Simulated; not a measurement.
**Eu(fmdH)3 (C₃H₉EuN₆): structure and electronic state**

What does Eu(fmdH)3 (C₃H₉EuN₆) look like as a septet, and where do its frontier electrons sit?

Method: UKS PBE0-D4/def2-TZVP; program: unnamed code, Gaussian basis.

The runs, in order: relaxation at PBE-D4/def2-SVP; a search for the lowest solution at PBE0-D4/def2-SVP; a single point at PBE0-D4/def2-TZVP.

3 further runs of the same task are left out: 1 that didn't finish, 2 set aside as unsound or not needed.

## (1) The system as given

19 atoms, charge 0, spin multiplicity 7.

Atoms are counted from 1 here; the program's logs count them from 0.

Bond lengths: Eu1–N2 2.419 Å, Eu1–C3 2.792 Å, Eu1–N4 2.418 Å, Eu1–N8 2.419 Å, Eu1–C9 2.793 Å, Eu1–N10 2.418 Å, Eu1–N14 2.417 Å, Eu1–C15 2.790 Å, Eu1–N16 2.418 Å, N2–C3 1.315 Å, N2–H5 1.017 Å, C3–N4 1.314 Å, C3–H6 1.102 Å, N4–H7 1.017 Å, N8–C9 1.315 Å, N8–H11 1.018 Å, C9–N10 1.315 Å, C9–H12 1.103 Å and more. Angles: N2–Eu1–C3 28.1°, N2–Eu1–N4 56.1°, N2–Eu1–N8 101.3°, N2–Eu1–C9 112.5°, N2–Eu1–N10 118.3°, N2–Eu1–N14 100.1°, N2–Eu1–C15 120.8°, N2–Eu1–N16 136.9°, C3–Eu1–N4 28.1°, C3–Eu1–N8 122.4°, C3–Eu1–C9 121.4°, C3–Eu1–N10 112.2°, C3–Eu1–N14 110.8°, C3–Eu1–C15 119.3°, C3–Eu1–N16 120.6°, N4–Eu1–N8 138.3°, N4–Eu1–C9 122.2°, N4–Eu1–N10 100.9° and more.

Eu takes a core potential in the def2 sets. No spin-orbit coupling is included.

The start is a GFN2-xTB geometry.

## (2) Relaxation at PBE-D4/def2-SVP

in.yaml reads:

```yaml
crystal:
  periodic: [false, false, false]
  atoms:
    - {symbol: Eu, position_ang: [-0.002110, 0.009030, 0.015030]}
    - {symbol: N, position_ang: [0.785800, -0.475070, 2.250410]}
    - {symbol: C, position_ang: [1.986410, -0.015740, 1.975390]}
    - {symbol: N, position_ang: [2.245800, 0.465390, 0.780070]}
    - {symbol: H, position_ang: [0.706040, -0.811970, 3.207160]}
    - {symbol: H, position_ang: [2.774920, -0.032900, 2.745450]}
    - {symbol: H, position_ang: [3.205540, 0.791060, 0.690320]}
    - {symbol: N, position_ang: [-2.252800, 0.776350, 0.459450]}
    - {symbol: C, position_ang: [-1.988080, 1.971950, -0.018730]}
    - {symbol: N, position_ang: [-0.782780, 2.247030, -0.465550]}
    - {symbol: H, position_ang: [-3.217880, 0.685700, 0.768990]}
    - {symbol: H, position_ang: [-2.774200, 2.744910, -0.043680]}
    - {symbol: H, position_ang: [-0.700080, 3.202590, -0.805810]}
    - {symbol: N, position_ang: [-0.468900, -2.230720, -0.763420]}
    - {symbol: C, position_ang: [0.001700, -1.960560, -1.961010]}
    - {symbol: N, position_ang: [0.469220, -0.761170, -2.227630]}
    - {symbol: H, position_ang: [-0.794800, -3.191150, -0.680000]}
    - {symbol: H, position_ang: [0.003550, -2.739560, -2.741150]}
    - {symbol: H, position_ang: [0.802630, -0.675170, -3.185310]}
basis:
  gaussian: {orbitals: def2-SVP}
magnetization: {spin_polarized: true, initial_magnetization: 6}
hamiltonian: {xc: pbe, dispersion: d4}
scf: {lower_state_search: "off"}
output: {orbitals: {seedname: orbitals}}
relax: {f_tol: 0.03, max_steps: 70}
```

On the command line:

```console
> dft run in.yaml --threads 4 --pin off --events-out ev --progress --plain --max-ram 6963MiB
```

The log of the run, cut to the lines that bear on the results:

```text
Functional definition: PBE
  name "PBE"
  cite "Perdew, Burke & Ernzerhof, Phys. Rev. Lett. 77, 3865 (1996) doi:10.1103/PhysRevLett.77.3865"
  parent pbe
[...]
basis functions trapped inside cores are left out: 1
2724 factors; their error is unknown
[...]
mean field -31509.18641355 eV, -1157.9412430045 hartree, gradient 7.3e-6 eV, S^2 12.297758; 0 other end points of the search recorded, 0 dependent functions left out
[...]
reference -31509.18651976 eV, -1157.9412469074 hartree; 55, 49 occupied and 193, 199 virtual orbitals, 2724 factors
relax step   1: F+E_penalty+E_count = -31509.66825466 eV  Δ(F+E_penalty+E_count) = +0.000e0 eV  max|allowed force component| = 8.694e-1 eV/Å  Δτ_max = 0.0000 Å  (106 SCF iters, accepted)
[...]
relax step   4: F+E_penalty+E_count = -31509.87099312 eV  Δ(F+E_penalty+E_count) = -2.424e-2 eV  max|allowed force component| = 1.949e-1 eV/Å  Δτ_max = 0.0563 Å  (38 SCF iters, accepted)
[...]
relax step   7: F+E_penalty+E_count = -31509.88597084 eV  Δ(F+E_penalty+E_count) = -3.568e-3 eV  max|allowed force component| = 1.350e-1 eV/Å  Δτ_max = 0.0994 Å  (36 SCF iters, accepted)
[...]
relax step  10: F+E_penalty+E_count = -31509.89072960 eV  Δ(F+E_penalty+E_count) = +3.106e-4 eV  max|allowed force component| = 1.013e-1 eV/Å  Δτ_max = 0.0618 Å  (38 SCF iters, rejected (line search))
[...]
Atom 4 at     0.765257    -1.161617     2.994930 Å, force    -0.000528    -0.001969     0.002642 eV/Å
Atom 5 at     2.910339    -0.561842     2.405146 Å, force     0.003164     0.001840     0.003924 eV/Å
Atom 6 at     3.171213     0.705265     0.498145 Å, force     0.006237     0.003462    -0.001227 eV/Å
Atom 7 at    -2.438277     0.989825     0.516030 Å, force     0.000248     0.009179     0.006873 eV/Å
Atom 8 at    -2.196331     2.193526    -0.003271 Å, force    -0.004776    -0.003462    -0.019684 eV/Å
Atom 9 at    -0.994219     2.434262    -0.527063 Å, force    -0.006090    -0.000045     0.013189 eV/Å
Atom 10 at    -3.392906     0.892441     0.872369 Å, force     0.011641     0.001129    -0.001137 eV/Å
Atom 11 at    -2.988021     2.985840    -0.002078 Å, force     0.003061     0.000047     0.003982 eV/Å
Atom 12 at    -0.896169     3.389532    -0.881218 Å, force    -0.000835    -0.006952     0.001544 eV/Å
Atom 13 at    -0.560254    -2.189048    -0.739864 Å, force    -0.003990     0.019345    -0.002710 eV/Å
Atom 14 at     0.201437    -2.027420    -1.820335 Å, force     0.015161     0.003156    -0.004298 eV/Å
Atom 15 at     0.533758    -0.788622    -2.187419 Å, force    -0.013716    -0.007214     0.011460 eV/Å
Atom 16 at    -0.699889    -3.172519    -0.493091 Å, force    -0.002386    -0.008060     0.000929 eV/Å
Atom 17 at     0.570159    -2.912909    -2.398625 Å, force    -0.001330    -0.003992    -0.003831 eV/Å
Atom 18 at     1.166525    -0.767613    -2.991702 Å, force     0.002928    -0.000492    -0.002671 eV/Å
Dipole moment:     0.173561    -0.171727     0.002547 e Å
Checks for a lower state left out: stability, starts, cluster_reference, orbital_swaps, neighbouring_geometries, increment
```

Wall time 2.3 min (4 threads of Intel Xeon at 2.70GHz, shared host); peak memory 0.6 GiB.

Relaxation path:

| step | energy from step 1 (eV) | largest force component (eV/Å) |
| --- | --- | --- |
| 1 | 0.0000 | 0.8694 |
| 2 | -0.1669 | 0.2925 |
| 3 | -0.1785 | 0.4714 |
| 4 | -0.2027 | 0.1949 |
| 5 | -0.2076 | 0.1429 |
| 6 | -0.2141 | 0.1083 |
| 7 | -0.2177 | 0.1350 |
| 8 | -0.2211 | 0.1130 |
| 9 | -0.2228 | 0.0786 |
| 10 | -0.2225 | 0.1013 |
| 11 | -0.2237 | 0.0323 |
| 12 | -0.2239 | 0.0589 |
| 13 | -0.2244 | 0.0197 |

Close pairs (by a distance rule), those that changed most:

| bond | before (Å) | after (Å) | change (Å) |
| --- | --- | --- | --- |
| Eu1–C9 | 2.793 | 2.889 | +0.097 |
| Eu1–N14 | 2.417 | 2.489 | +0.072 |
| Eu1–C15 | 2.790 | 2.862 | +0.072 |
| Eu1–N10 | 2.418 | 2.489 | +0.071 |
| Eu1–N4 | 2.418 | 2.489 | +0.071 |
| Eu1–N8 | 2.419 | 2.489 | +0.070 |
| Eu1–C3 | 2.792 | 2.861 | +0.069 |
| Eu1–N16 | 2.418 | 2.478 | +0.060 |

Bonds by kind at the end (by distance):

| bond | count | shortest (Å) | longest (Å) |
| --- | --- | --- | --- |
| C–N | 6 | 1.332 | 1.334 |
| Eu–N | 6 | 2.478 | 2.489 |
| C–Eu | 3 | 2.861 | 2.889 |
| H–N | 6 | 1.024 | 1.024 |
| C–H | 3 | 1.120 | 1.120 |

## (3) Searching for the lowest solution, PBE0-D4/def2-SVP

start.molden holds the orbitals of an earlier run on this state, given as this run's starting guess.

in.yaml reads:

```yaml
crystal:
  periodic: [false, false, false]
  atoms:
    - {symbol: Eu, position_ang: [-0.151628, 0.151970, 0.000356]}
    - {symbol: N, position_ang: [0.786336, -0.529828, 2.189869]}
    - {symbol: C, position_ang: [2.025208, -0.195582, 1.824706]}
    - {symbol: N, position_ang: [2.187440, 0.564340, 0.743096]}
    - {symbol: H, position_ang: [0.765257, -1.161617, 2.994930]}
    - {symbol: H, position_ang: [2.910339, -0.561842, 2.405146]}
    - {symbol: H, position_ang: [3.171213, 0.705265, 0.498145]}
    - {symbol: N, position_ang: [-2.438277, 0.989825, 0.516030]}
    - {symbol: C, position_ang: [-2.196331, 2.193526, -0.003271]}
    - {symbol: N, position_ang: [-0.994219, 2.434262, -0.527063]}
    - {symbol: H, position_ang: [-3.392906, 0.892441, 0.872369]}
    - {symbol: H, position_ang: [-2.988021, 2.985840, -0.002078]}
    - {symbol: H, position_ang: [-0.896169, 3.389532, -0.881218]}
    - {symbol: N, position_ang: [-0.560254, -2.189048, -0.739864]}
    - {symbol: C, position_ang: [0.201437, -2.027420, -1.820335]}
    - {symbol: N, position_ang: [0.533758, -0.788622, -2.187419]}
    - {symbol: H, position_ang: [-0.699889, -3.172519, -0.493091]}
    - {symbol: H, position_ang: [0.570159, -2.912909, -2.398625]}
    - {symbol: H, position_ang: [1.166525, -0.767613, -2.991702]}
basis:
  gaussian: {orbitals: def2-SVP, initial_orbitals: start.molden}
magnetization: {spin_polarized: true, initial_magnetization: 6}
hamiltonian: {xc: pbe0, dispersion: d4}
output: {orbitals: {seedname: orbitals}}
```

The command is unchanged.

The log of the run, cut to the lines that bear on the results:

```text
Functional definition: PBE0
  name "PBE0"
  cite "Adamo & Barone, J. Chem. Phys. 110, 6158 (1999) doi:10.1063/1.478522"
  cite "Perdew, Burke & Ernzerhof, Phys. Rev. Lett. 77, 3865 (1996) doi:10.1103/PhysRevLett.77.3865"
  parent pbe
[...]
basis functions trapped inside cores are left out: 1
2426 factors; integrals over basis functions are off by at most 1.3e-3 eV
[...]
mean field -31507.25720757 eV, -1157.8703459921 hartree, gradient 2.9e-6 eV, S^2 12.143776; 7 other end points of the search recorded, 0 dependent functions left out
reference -31507.25728419 eV, -1157.8703488080 hartree; 55, 49 occupied and 193, 199 virtual orbitals, 2426 factors
Total energy: -31507.66563731 eV, -1157.8853555085 hartree
```

Run time: 86 s. Hardware: 4 threads of Intel Xeon at 2.70GHz, shared host; peak memory 1.5 GiB.

HOMO -5.72 eV, LUMO -3.68 eV (over both spins); ⟨S²⟩ 12.144 (pure: 12.00).

## (4) Single point, PBE0-D4/def2-TZVP

Changes to in.yaml since step 3:

```diff
@@ -23,5 +23,6 @@
 basis:
-  gaussian: {orbitals: def2-SVP, initial_orbitals: start.molden}
+  gaussian: {orbitals: def2-TZVP, initial_orbitals: start.molden}
 magnetization: {spin_polarized: true, initial_magnetization: 6}
 hamiltonian: {xc: pbe0, dispersion: d4}
+scf: {omitted_lower_state_checks: [starts]}
 output: {orbitals: {seedname: orbitals}}
```

The command is unchanged.

The log of the run, cut to the lines that bear on the results:

```text
Functional definition: PBE0
  name "PBE0"
  cite "Adamo & Barone, J. Chem. Phys. 110, 6158 (1999) doi:10.1063/1.478522"
  cite "Perdew, Burke & Ernzerhof, Phys. Rev. Lett. 77, 3865 (1996) doi:10.1103/PhysRevLett.77.3865"
  parent pbe
[...]
basis functions trapped inside cores are left out: 1
2838 factors; their error is unknown
the host lacks memory for fits, so the integrals are decomposed
2992 factors; integrals over basis functions are off by at most 1.3e-3 eV
[...]
mean field -31521.50769275 eV, -1158.3940416633 hartree, gradient 6.2e-6 eV, S^2 12.102132; 0 other end points of the search recorded, 0 dependent functions left out
reference -31521.50775361 eV, -1158.3940438997 hartree; 55, 49 occupied and 370, 376 virtual orbitals, 2992 factors
Total energy: -31521.91610673 eV, -1158.4090506002 hartree
Checks for a lower state left out: starts
```

It took 2 min on 4 threads of Intel Xeon at 2.70GHz, shared host; peak memory 3.2 GiB.

HOMO -5.98 eV, LUMO -3.79 eV (over both spins); ⟨S²⟩ 12.102 (pure: 12.00).

Mulliken charges, from this run's orbitals:

Eu1 1.64; N2 -0.62; C3 0.18; N4 -0.62; H5 0.21; H6 0.09; H7 0.21; N8 -0.63; C9 0.19; N10 -0.63; H11 0.21; H12 0.10; H13 0.21; N14 -0.62; C15 0.18; N16 -0.62; H17 0.21; H18 0.09; H19 0.21

Mulliken spin populations:

Eu1 6.21; N2 -0.04; C3 0.01; N4 -0.04; H5 0.00; H6 0.00; H7 0.00; N8 -0.04; C9 0.01; N10 -0.04; H11 0.00; H12 0.00; H13 0.00; N14 -0.04; C15 0.01; N16 -0.04; H17 0.00; H18 0.00; H19 0.00

Largest Mayer bond orders: C3–N4 1.48; N14–C15 1.48; N8–C9 1.47; C9–N10 1.47; N2–C3 1.47; C15–N16 1.47; C3–H6 0.94; C9–H12 0.94; C15–H18 0.94; N2–H5 0.91.

## (5) Summary of results

| quantity | value |
| --- | --- |
| point group | C2 |
| near neighbours of the metal | N 2.48, C 2.86, N 2.49, N 2.49, C 2.89, N 2.49, N 2.49, C 2.86, N 2.48 Å |
| HOMO, LUMO at PBE0-D4/def2-TZVP (over both spins) | -5.98, -3.79 eV |
| ⟨S²⟩ | 12.102 |
| charge on the metal (Mulliken, PBE0-D4/def2-TZVP) | +1.64 e |
| spin on the metal (Mulliken) | 6.21 |
| dipole at PBE-D4/def2-SVP | 1.17 D |

The molecule keeps its bonding pattern by the stored test; the atoms moved 0.33 Å (rms), and the angle C3–Eu1–C15 went from 119° to 103°. The metal has 9 near neighbours by the distance rule, from 2.48 to 2.89 Å. Of 6 unpaired electrons, 6.21 sit on the metal by Mulliken's count, more than all: the ligands carry opposite spin. No usable vibrations, so a minimum isn't proven. Whether this spin is the lowest isn't tested here. The point group is read from a loosely relaxed geometry; soft torsions can leave it below the true symmetry.
